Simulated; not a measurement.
# C7H6: one molecule under many settings

How do the results and run time of C7H6 respond when the settings are drawn wide?

Computed with an electronic-structure code, Gaussian basis. Level: the settings change from run to run.

## (1) The relaxed structure

The structure was relaxed beforehand with PBE0-D4 in a triple-zeta def2 set.

13 atoms, charge 0, spin multiplicity 1.

Atoms are counted from 1 here; the program's logs count them from 0.

Bond lengths: C1–C2 1.200 Å, C1–H8 1.064 Å, C2–C3 1.438 Å, C3–C4 1.438 Å, C3–C6 1.523 Å, C3–C7 1.523 Å, C4–C5 1.200 Å, C5–H9 1.064 Å, C6–C7 1.482 Å, C6–H10 1.082 Å, C6–H11 1.082 Å, C7–H12 1.082 Å, C7–H13 1.082 Å. Angles: C2–C1–H8 179.6°, C1–C2–C3 179.3°, C2–C3–C4 116.2°, C2–C3–C6 117.5°, C2–C3–C7 117.5°, C4–C3–C6 117.5°, C4–C3–C7 117.5°, C6–C3–C7 58.2°, C3–C4–C5 179.3°, C4–C5–H9 179.6°, C3–C6–C7 60.9°, C3–C6–H10 115.8°, C3–C6–H11 115.8°, C7–C6–H10 118.6°, C7–C6–H11 118.6°, H10–C6–H11 115.8°, C3–C7–C6 60.9°, C3–C7–H12 115.8° and more.

As a file:

```
atom    x (Å)    y (Å)    z (Å)
  C1  -1.1958  -2.2856   0.6964
  C2  -0.6870  -1.2428   0.3893
  C3  -0.0615  -0.0029   0.0181
  C4  -0.8912   1.1697   0.0764
  C5  -1.5718   2.1573   0.1203
  C6   1.0108  -0.0522  -1.0624
  C7   1.4163   0.1647   0.3461
  H8  -1.6529  -3.2066   0.9700
  H9  -2.1805   3.0290   0.1613
 H10   1.0323   0.7887  -1.7425
 H11   1.1856  -1.0225  -1.5076
 H12   1.8744  -0.6540   0.8847
 H13   1.7212   1.1572   0.6498
```

## (2) revPBE/x2c-TZVPPall

This run has finite nuclei.

File in.yaml:

```yaml
crystal:
  periodic: [false, false, false]
  atoms:
    - {symbol: C, position_ang: [-1.195781, -2.285587, 0.696444]}
    - {symbol: C, position_ang: [-0.687022, -1.242832, 0.389283]}
    - {symbol: C, position_ang: [-0.061512, -0.002854, 0.018132]}
    - {symbol: C, position_ang: [-0.891173, 1.169677, 0.076420]}
    - {symbol: C, position_ang: [-1.571754, 2.157305, 0.120253]}
    - {symbol: C, position_ang: [1.010759, -0.052242, -1.062361]}
    - {symbol: C, position_ang: [1.416325, 0.164747, 0.346136]}
    - {symbol: H, position_ang: [-1.652866, -3.206648, 0.969957]}
    - {symbol: H, position_ang: [-2.180542, 3.028960, 0.161281]}
    - {symbol: H, position_ang: [1.032331, 0.788692, -1.742461]}
    - {symbol: H, position_ang: [1.185616, -1.022493, -1.507567]}
    - {symbol: H, position_ang: [1.874433, -0.653950, 0.884694]}
    - {symbol: H, position_ang: [1.721176, 1.157234, 0.649792]}
basis:
  gaussian: {orbitals: x2c-TZVPPall, nuclear_model: gaussian}
hamiltonian: {xc: {name: revPBE}}
output: {forces: true}
```

Launch:

```bash
> dft run in.yaml --threads 4 --pin off --events-out ev --progress --plain --max-ram 10444MiB
```

Output, cut to the lines that bear on the results:

```text
Functional definition: revPBE
  name "revPBE"
  cite "Zhang & Yang, Phys. Rev. Lett. 80, 890 (1998) doi:10.1103/PhysRevLett.80.890"
  cite "Perdew, Burke & Ernzerhof, Phys. Rev. Lett. 77, 3865 (1996) doi:10.1103/PhysRevLett.77.3865"
[...]
1614 factors; their error is unknown
[...]
mean field -7355.52433993 eV, -270.3105337389 hartree, gradient 4.8e-5 eV, S^2 0.000000; 0 other end points of the search recorded, 0 dependent functions left out
[...]
reference -7355.52439825 eV, -270.3105358821 hartree; 24, 24 occupied and 277, 277 virtual orbitals, 1614 factors
Total energy: -7355.52439825 eV, -270.3105358821 hartree
Relativity: scalar
Atom 0 at    -1.195781    -2.285587     0.696444 Å, force    -0.529557    -1.072084     0.317631 eV/Å
Atom 1 at    -0.687022    -1.242832     0.389283 Å, force     0.400029     0.883409    -0.251295 eV/Å
Atom 2 at    -0.061512    -0.002854     0.018132 Å, force    -0.428269    -0.019790     0.126514 eV/Å
Atom 3 at    -0.891173     1.169677     0.076420 Å, force     0.545823    -0.839631    -0.027943 eV/Å
Atom 4 at    -1.571754     2.157305     0.120253 Å, force    -0.706154     1.014817     0.047018 eV/Å
Atom 5 at     1.010759    -0.052242    -1.062361 Å, force     0.209637    -0.047062    -0.499780 eV/Å
Atom 6 at     1.416325     0.164747     0.346136 Å, force     0.442131     0.077257     0.307477 eV/Å
Atom 7 at    -1.652866    -3.206648     0.969957 Å, force    -0.096728    -0.194066     0.057764 eV/Å
Atom 8 at    -2.180542     3.028960     0.161281 Å, force    -0.128700     0.183633     0.008777 eV/Å
Atom 9 at     1.032331     0.788692    -1.742461 Å, force     0.019214     0.171738    -0.177290 eV/Å
Atom 10 at     1.185616    -1.022493    -1.507567 Å, force     0.051076    -0.205447    -0.128392 eV/Å
Atom 11 at     1.874433    -0.653950     0.884694 Å, force     0.126733    -0.164974     0.134192 eV/Å
Atom 12 at     1.721176     1.157234     0.649792 Å, force     0.094762     0.212200     0.085327 eV/Å
Dipole moment:     0.231091     0.010711    -0.068193 e Å
```

Run time: 3.3 s. Hardware: 4 threads of Intel Xeon Platinum 8375C at 2.90GHz, shared host; peak memory 0.44 GiB.

Largest force 1.237 eV/Å, dipole 1.16 D.

## (3) revPBE0/cc-pVDZ

Changes to in.yaml since step 2:

```diff
@@ -17,4 +17,4 @@
 basis:
-  gaussian: {orbitals: x2c-TZVPPall, nuclear_model: gaussian}
-hamiltonian: {xc: {name: revPBE}}
+  gaussian: {orbitals: cc-pVDZ}
+hamiltonian: {xc: {name: revPBE0}}
 output: {forces: true}
```

Launched as before.

Output, cut to the lines that bear on the results:

```text
Functional definition: revPBE0
  name "revPBE0"
  cite "Zhang & Yang, Phys. Rev. Lett. 80, 890 (1998) doi:10.1103/PhysRevLett.80.890"
  cite "Adamo & Barone, J. Chem. Phys. 110, 6158 (1999) doi:10.1063/1.478522"
  cite "Perdew, Burke & Ernzerhof, Phys. Rev. Lett. 77, 3865 (1996) doi:10.1103/PhysRevLett.77.3865"
[...]
1187 factors; integrals over basis functions are off by at most 9.4e-4 eV
[...]
mean field -7349.17398587 eV, -270.0771625317 hartree, gradient 8.1e-6 eV, S^2 0.000000; 0 other end points of the search recorded, 0 dependent functions left out
[...]
reference -7349.17402130 eV, -270.0771638336 hartree; 24, 24 occupied and 104, 104 virtual orbitals, 1187 factors
Total energy: -7349.17402130 eV, -270.0771638336 hartree
Atom 0 at    -1.195781    -2.285587     0.696444 Å, force    -0.470881    -0.955930     0.282834 eV/Å
[...]
Atom 3 at    -0.891173     1.169677     0.076420 Å, force     0.546717    -0.815304    -0.031951 eV/Å
Atom 4 at    -1.571754     2.157305     0.120253 Å, force    -0.628354     0.904990     0.041534 eV/Å
Atom 5 at     1.010759    -0.052242    -1.062361 Å, force     0.060445    -0.010298    -0.118971 eV/Å
Atom 6 at     1.416325     0.164747     0.346136 Å, force     0.114171     0.018373     0.067463 eV/Å
Atom 7 at    -1.652866    -3.206648     0.969957 Å, force    -0.148322    -0.296002     0.088328 eV/Å
Atom 8 at    -2.180542     3.028960     0.161281 Å, force    -0.197077     0.280009     0.013621 eV/Å
Atom 9 at     1.032331     0.788692    -1.742461 Å, force     0.014490     0.247346    -0.216947 eV/Å
Atom 10 at     1.185616    -1.022493    -1.507567 Å, force     0.059764    -0.288341    -0.147494 eV/Å
Atom 11 at     1.874433    -0.653950     0.884694 Å, force     0.150706    -0.239690     0.168169 eV/Å
Atom 12 at     1.721176     1.157234     0.649792 Å, force     0.105320     0.295987     0.098750 eV/Å
Dipole moment:     0.212717     0.009860    -0.062771 e Å
```

It took 1.8 s on 4 threads of Intel Xeon Platinum 8375C at 2.90GHz, shared host; peak memory 0.28 GiB.

Largest force 1.103 eV/Å, dipole 1.07 D.

## (4) r2SCAN/ANO-RCC-VTZP

This run has coordinates scaled by 0.92, a grid of angular degree 47, D4 dispersion.

File in.yaml:

```yaml
crystal:
  periodic: [false, false, false]
  atoms:
    - {symbol: C, position_ang: [-1.100119, -2.102740, 0.640729]}
    - {symbol: C, position_ang: [-0.632060, -1.143406, 0.358140]}
    - {symbol: C, position_ang: [-0.056591, -0.002625, 0.016681]}
    - {symbol: C, position_ang: [-0.819879, 1.076102, 0.070306]}
    - {symbol: C, position_ang: [-1.446013, 1.984721, 0.110633]}
    - {symbol: C, position_ang: [0.929898, -0.048063, -0.977372]}
    - {symbol: C, position_ang: [1.303019, 0.151567, 0.318445]}
    - {symbol: H, position_ang: [-1.520637, -2.950116, 0.892361]}
    - {symbol: H, position_ang: [-2.006099, 2.786644, 0.148378]}
    - {symbol: H, position_ang: [0.949744, 0.725596, -1.603065]}
    - {symbol: H, position_ang: [1.090767, -0.940694, -1.386962]}
    - {symbol: H, position_ang: [1.724478, -0.601634, 0.813919]}
    - {symbol: H, position_ang: [1.583482, 1.064655, 0.597809]}
basis:
  gaussian: {orbitals: ANO-RCC-VTZP, final_grid: {core_spheres: 20, valence_spheres: 16, degree: 47}}
hamiltonian: {xc: {name: r2SCAN}, dispersion: d4}
```

Same command.

Output:

```text
Functional definition: r2SCAN
  name "r2SCAN"
  cite "Furness, Kaplan, Ning, Perdew & Sun, J. Phys. Chem. Lett. 11, 8208 (2020) doi:10.1021/acs.jpclett.0c02405"
  cite "Furness, Kaplan, Ning, Perdew & Sun, J. Phys. Chem. Lett. 11, 9248 (2020) doi:10.1021/acs.jpclett.0c03077"
  parent r2scan
  parameter k0 = 0.174
  parameter k1 = 0.065
  parameter a1 = 4.9479
  exchange = r2scan_x(k0 = k0, k1 = k1, a1 = a1)
  correlation = r2scan_c
1799 factors; their error is unknown
mean field evaluation 1: about -7331.4481 eV, gradient 9.0e1 eV
mean field evaluation 2: about -7320.1122 eV, gradient 1.1e2 eV
mean field evaluation 4: about -7349.3952 eV, gradient 1.0e1 eV
mean field evaluation 8: about -7349.6309 eV, gradient 2.4e-1 eV
mean field evaluation 16: about -7349.5694 eV, gradient 4.0e-4 eV
mean field -7349.56938107 eV, -270.0916930373 hartree, gradient 1.6e-5 eV, S^2 0.000000; 0 other end points of the search recorded, 0 dependent functions left out
reference -7349.56940276 eV, -270.0916938345 hartree; 24, 24 occupied and 270, 270 virtual orbitals, 1799 factors
Total energy: -7349.65169350 eV, -270.0947179633 hartree
Relativity: scalar
```

Wall time 8 s (4 threads of Intel Xeon Platinum 8375C at 2.90GHz, shared host); peak memory 0.67 GiB.

## (5) RPBE/aug-pcseg-2

Options: relativity set to scalar.

File in.yaml:

```yaml
crystal:
  periodic: [false, false, false]
  atoms:
    - {symbol: C, position_ang: [-1.195781, -2.285587, 0.696444]}
    - {symbol: C, position_ang: [-0.687022, -1.242832, 0.389283]}
    - {symbol: C, position_ang: [-0.061512, -0.002854, 0.018132]}
    - {symbol: C, position_ang: [-0.891173, 1.169677, 0.076420]}
    - {symbol: C, position_ang: [-1.571754, 2.157305, 0.120253]}
    - {symbol: C, position_ang: [1.010759, -0.052242, -1.062361]}
    - {symbol: C, position_ang: [1.416325, 0.164747, 0.346136]}
    - {symbol: H, position_ang: [-1.652866, -3.206648, 0.969957]}
    - {symbol: H, position_ang: [-2.180542, 3.028960, 0.161281]}
    - {symbol: H, position_ang: [1.032331, 0.788692, -1.742461]}
    - {symbol: H, position_ang: [1.185616, -1.022493, -1.507567]}
    - {symbol: H, position_ang: [1.874433, -0.653950, 0.884694]}
    - {symbol: H, position_ang: [1.721176, 1.157234, 0.649792]}
basis:
  gaussian: {orbitals: aug-pcseg-2}
hamiltonian: {xc: {name: RPBE}, pseudopotentials: {relativity: scalar}}
output: {forces: true}
```

Same command.

Output, cut to the lines that bear on the results:

```text
Functional definition: RPBE
  name "RPBE"
  cite "Hammer, Hansen & Nørskov, Phys. Rev. B 59, 7413 (1999) doi:10.1103/PhysRevB.59.7413"
  cite "Perdew, Burke & Ernzerhof, Phys. Rev. Lett. 77, 3865 (1996) doi:10.1103/PhysRevLett.77.3865"
[...]
1778 factors; their error is unknown
[...]
mean field -7358.12693855 eV, -270.4061774741 hartree, gradient 1.0e-5 eV, S^2 0.000000; 0 other end points of the search recorded, 2 dependent functions left out
[...]
reference -7358.12702855 eV, -270.4061807817 hartree; 24, 24 occupied and 434, 434 virtual orbitals, 1778 factors
Total energy: -7358.12702855 eV, -270.4061807817 hartree
Relativity: scalar
Atom 0 at    -1.195781    -2.285587     0.696444 Å, force    -0.535458    -1.086089     0.321489 eV/Å
Atom 1 at    -0.687022    -1.242832     0.389283 Å, force     0.385159     0.865840    -0.244308 eV/Å
[...]
Atom 3 at    -0.891173     1.169677     0.076420 Å, force     0.528109    -0.823573    -0.025315 eV/Å
Atom 4 at    -1.571754     2.157305     0.120253 Å, force    -0.714371     1.028169     0.047327 eV/Å
Atom 5 at     1.010759    -0.052242    -1.062361 Å, force     0.229061    -0.053591    -0.562799 eV/Å
Atom 6 at     1.416325     0.164747     0.346136 Å, force     0.491962     0.086997     0.350059 eV/Å
Atom 7 at    -1.652866    -3.206648     0.969957 Å, force    -0.095071    -0.190371     0.056718 eV/Å
Atom 8 at    -2.180542     3.028960     0.161281 Å, force    -0.126433     0.180120     0.008666 eV/Å
Atom 9 at     1.032331     0.788692    -1.742461 Å, force     0.018841     0.168604    -0.179829 eV/Å
Atom 10 at     1.185616    -1.022493    -1.507567 Å, force     0.050245    -0.203164    -0.131633 eV/Å
Atom 11 at     1.874433    -0.653950     0.884694 Å, force     0.127531    -0.161820     0.136606 eV/Å
Atom 12 at     1.721176     1.157234     0.649792 Å, force     0.096018     0.209937     0.088442 eV/Å
Dipole moment:     0.231499     0.010730    -0.068313 e Å
```

It took 8.5 s on 4 threads of Intel Xeon Platinum 8375C at 2.90GHz, shared host; peak memory 1.1 GiB.

Largest force 1.253 eV/Å, dipole 1.16 D.

## (6) PBE0/aug-cc-pVDZ

Set apart from the defaults: unrestricted orbitals, D3(BJ) with three-body dispersion.

Changes to in.yaml since step 5:

```diff
@@ -17,4 +17,5 @@
 basis:
-  gaussian: {orbitals: aug-pcseg-2}
-hamiltonian: {xc: {name: RPBE}, pseudopotentials: {relativity: scalar}}
+  gaussian: {orbitals: aug-cc-pVDZ}
+magnetization: {spin_polarized: true, initial_magnetization: 0}
+hamiltonian: {xc: {name: PBE0}, dispersion: d3bjatm}
 output: {forces: true}
```

Launched as before.

Output, cut to the lines that bear on the results:

```text
Functional definition: PBE0
  name "PBE0"
  cite "Adamo & Barone, J. Chem. Phys. 110, 6158 (1999) doi:10.1063/1.478522"
  cite "Perdew, Burke & Ernzerhof, Phys. Rev. Lett. 77, 3865 (1996) doi:10.1103/PhysRevLett.77.3865"
  parent pbe
[...]
2178 factors; integrals over basis functions are off by at most 6.3e-4 eV
[...]
mean field -7343.57230571 eV, -269.8713045827 hartree, gradient 9.0e-6 eV, S^2 0.000000; 0 other end points of the search recorded, 0 dependent functions left out
[...]
reference -7343.57238694 eV, -269.8713075680 hartree; 24, 24 occupied and 191, 191 virtual orbitals, 2178 factors
Total energy: -7343.83560480 eV, -269.8809806458 hartree
Atom 0 at    -1.195781    -2.285587     0.696444 Å, force    -0.409856    -0.882620     0.253972 eV/Å
Atom 1 at    -0.687022    -1.242832     0.389283 Å, force     0.402889     0.906918    -0.255737 eV/Å
[...]
Atom 3 at    -0.891173     1.169677     0.076420 Å, force     0.552627    -0.862697    -0.026346 eV/Å
Atom 4 at    -1.571754     2.157305     0.120253 Å, force    -0.555449     0.837889     0.030874 eV/Å
Atom 5 at     1.010759    -0.052242    -1.062361 Å, force     0.010968    -0.010530    -0.088473 eV/Å
Atom 6 at     1.416325     0.164747     0.346136 Å, force     0.056254     0.013628     0.068659 eV/Å
Atom 7 at    -1.652866    -3.206648     0.969957 Å, force    -0.100371    -0.195814     0.059083 eV/Å
Atom 8 at    -2.180542     3.028960     0.161281 Å, force    -0.132609     0.185031     0.009688 eV/Å
Atom 9 at     1.032331     0.788692    -1.742461 Å, force    -0.002076     0.172743    -0.135972 eV/Å
Atom 10 at     1.185616    -1.022493    -1.507567 Å, force     0.029362    -0.199459    -0.087721 eV/Å
Atom 11 at     1.874433    -0.653950     0.884694 Å, force     0.086631    -0.168825     0.110989 eV/Å
Atom 12 at     1.721176     1.157234     0.649792 Å, force     0.055078     0.203366     0.062773 eV/Å
Dipole moment:     0.227454     0.010543    -0.067120 e Å
```

Run time: 7.5 s. Hardware: 4 threads of Intel Xeon Platinum 8375C at 2.90GHz, shared host; peak memory 0.96 GiB.

Largest force 1.025 eV/Å, dipole 1.14 D, ⟨S²⟩ 0.000.

## (7) BLYP/x2c-TZVPPall

Options: charge -1, multiplicity 2.

Changes to in.yaml since step 6:

```diff
@@ -17,5 +17,6 @@
 basis:
-  gaussian: {orbitals: aug-cc-pVDZ}
-magnetization: {spin_polarized: true, initial_magnetization: 0}
-hamiltonian: {xc: {name: PBE0}, dispersion: d3bjatm}
+  gaussian: {orbitals: x2c-TZVPPall}
+total_charge: -1
+magnetization: {spin_polarized: true, initial_magnetization: 1}
+hamiltonian: {xc: {name: BLYP}}
 output: {forces: true}
```

The command is unchanged.

Output, cut to the lines that bear on the results:

```text
Functional definition: BLYP
  name "BLYP"
  cite "Becke, Phys. Rev. A 38, 3098 (1988) doi:10.1103/PhysRevA.38.3098"
  cite "Lee, Yang & Parr, Phys. Rev. B 37, 785 (1988) doi:10.1103/PhysRevB.37.785"
[...]
1614 factors; their error is unknown
[...]
mean field -7352.52195750 eV, -270.2001982197 hartree, gradient 5.6e-6 eV, S^2 0.751176; 8 other end points of the search recorded, 0 dependent functions left out
[...]
reference -7352.52238169 eV, -270.2002138085 hartree; 25, 24 occupied and 276, 277 virtual orbitals, 1614 factors
Total energy: -7352.52238169 eV, -270.2002138085 hartree
Relativity: scalar
Atom 0 at    -1.195781    -2.285587     0.696444 Å, force    -1.898622    -3.286570     1.053049 eV/Å
Atom 1 at    -0.687022    -1.242832     0.389283 Å, force     2.115745     2.594581    -1.008991 eV/Å
Atom 2 at    -0.061512    -0.002854     0.018132 Å, force    -1.744065    -0.080794     0.514835 eV/Å
Atom 3 at    -0.891173     1.169677     0.076420 Å, force     2.536607    -2.378974    -0.364081 eV/Å
Atom 4 at    -1.571754     2.157305     0.120253 Å, force    -2.437855     3.085564     0.226676 eV/Å
Atom 5 at     1.010759    -0.052242    -1.062361 Å, force     0.331902    -0.080554    -0.837832 eV/Å
Atom 6 at     1.416325     0.164747     0.346136 Å, force     0.724634     0.129504     0.526060 eV/Å
Atom 7 at    -1.652866    -3.206648     0.969957 Å, force    -0.129020     0.060911     0.027786 eV/Å
Atom 8 at    -2.180542     3.028960     0.161281 Å, force    -0.117755    -0.072333     0.045060 eV/Å
Atom 9 at     1.032331     0.788692    -1.742461 Å, force     0.099666     0.326900    -0.181728 eV/Å
Atom 10 at     1.185616    -1.022493    -1.507567 Å, force     0.156143    -0.341163    -0.095105 eV/Å
Atom 11 at     1.874433    -0.653950     0.884694 Å, force     0.209600    -0.312548     0.090429 eV/Å
Atom 12 at     1.721176     1.157234     0.649792 Å, force     0.153020     0.355474     0.003842 eV/Å
Dipole moment:     0.363351     0.016844    -0.107218 e Å
```

Run time: 16 s. Hardware: 4 threads of Intel Xeon Platinum 8375C at 2.90GHz, shared host; peak memory 1.2 GiB.

Largest force 3.939 eV/Å, ⟨S²⟩ 0.751.

## (8) B3LYP/def2-mTZVPP

Set apart from the defaults: multiplicity 3, atoms shaken by 0.08 Å, a grid of angular degree 11, D3(BJ) with three-body dispersion.

File in.yaml:

```yaml
crystal:
  periodic: [false, false, false]
  atoms:
    - {symbol: C, position_ang: [-1.072167, -2.302225, 0.612966]}
    - {symbol: C, position_ang: [-0.756210, -1.278717, 0.429180]}
    - {symbol: C, position_ang: [-0.084455, -0.060222, 0.275133]}
    - {symbol: C, position_ang: [-0.836045, 1.054226, 0.152582]}
    - {symbol: C, position_ang: [-1.598294, 2.213033, -0.066372]}
    - {symbol: C, position_ang: [0.995522, -0.125872, -1.123265]}
    - {symbol: C, position_ang: [1.438287, 0.197350, 0.236226]}
    - {symbol: H, position_ang: [-1.651088, -3.241036, 0.996310]}
    - {symbol: H, position_ang: [-2.109755, 3.022911, 0.178860]}
    - {symbol: H, position_ang: [1.050335, 0.798488, -1.814954]}
    - {symbol: H, position_ang: [1.199536, -0.915225, -1.593953]}
    - {symbol: H, position_ang: [1.748261, -0.656055, 0.850246]}
    - {symbol: H, position_ang: [1.714456, 0.998248, 0.696313]}
basis:
  gaussian: {orbitals: def2-mTZVPP, final_grid: {core_spheres: 5, valence_spheres: 4, degree: 11}}
magnetization: {spin_polarized: true, initial_magnetization: 2}
hamiltonian: {xc: {name: B3LYP}, dispersion: d3bjatm}
output: {forces: true}
```

The command is unchanged.

Output, cut to the lines that bear on the results:

```text
Functional definition: B3LYP
  name "B3LYP"
  cite "Stephens, Devlin, Chabalowski & Frisch, J. Phys. Chem. 98, 11623 (1994) doi:10.1021/j100096a001"
  cite "Becke, Phys. Rev. A 38, 3098 (1988) doi:10.1103/PhysRevA.38.3098"
  cite "Lee, Yang & Parr, Phys. Rev. B 37, 785 (1988) doi:10.1103/PhysRevB.37.785"
  cite "Vosko, Wilk & Nusair, Can. J. Phys. 58, 1200 (1980) doi:10.1139/p80-159"
[...]
1510 factors; integrals over basis functions are off by at most 1.1e-3 eV
[...]
mean field -7346.83768768 eV, -269.9913051569 hartree, gradient 2.6e-5 eV, S^2 2.013260; 2 other end points of the search recorded, 0 dependent functions left out
[...]
reference -7346.83789245 eV, -269.9913126818 hartree; 25, 23 occupied and 138, 140 virtual orbitals, 1510 factors
Total energy: -7347.35854753 eV, -270.0104464031 hartree
[...]
Atom 3 at    -0.836045     1.054226     0.152582 Å, force    -4.069246     5.054926     0.552666 eV/Å
Atom 4 at    -1.598294     2.213033    -0.066372 Å, force     5.569676    -7.948876    -1.305285 eV/Å
Atom 5 at     0.995522    -0.125872    -1.123265 Å, force     1.375631     8.933957     0.564859 eV/Å
Atom 6 at     1.438287     0.197350     0.236226 Å, force    -2.883695    -7.784953    -0.620393 eV/Å
Atom 7 at    -1.651088    -3.241036     0.996310 Å, force     1.772222     2.291141    -1.288541 eV/Å
Atom 8 at    -2.109755     3.022911     0.178860 Å, force    -2.154838     3.062943     1.592828 eV/Å
Atom 9 at     1.050335     0.798488    -1.814954 Å, force    -0.680724    -1.500886     1.129511 eV/Å
Atom 10 at     1.199536    -0.915225    -1.593953 Å, force     1.530979    -6.786440    -3.199423 eV/Å
Atom 11 at     1.748261    -0.656055     0.850246 Å, force     0.820391    -0.067680    -0.579653 eV/Å
Atom 12 at     1.714456     0.998248     0.696313 Å, force     1.744536     5.503025     1.680282 eV/Å
Dipole moment:     0.213398    -0.128590     0.139004 e Å
```

Run time: 3.6 s. Hardware: 4 threads of Intel Xeon Platinum 8375C at 2.90GHz, shared host; peak memory 0.52 GiB.

Largest force 20.761 eV/Å, dipole 1.37 D, ⟨S²⟩ 2.013.

(Part 1 of 2 ends here.)
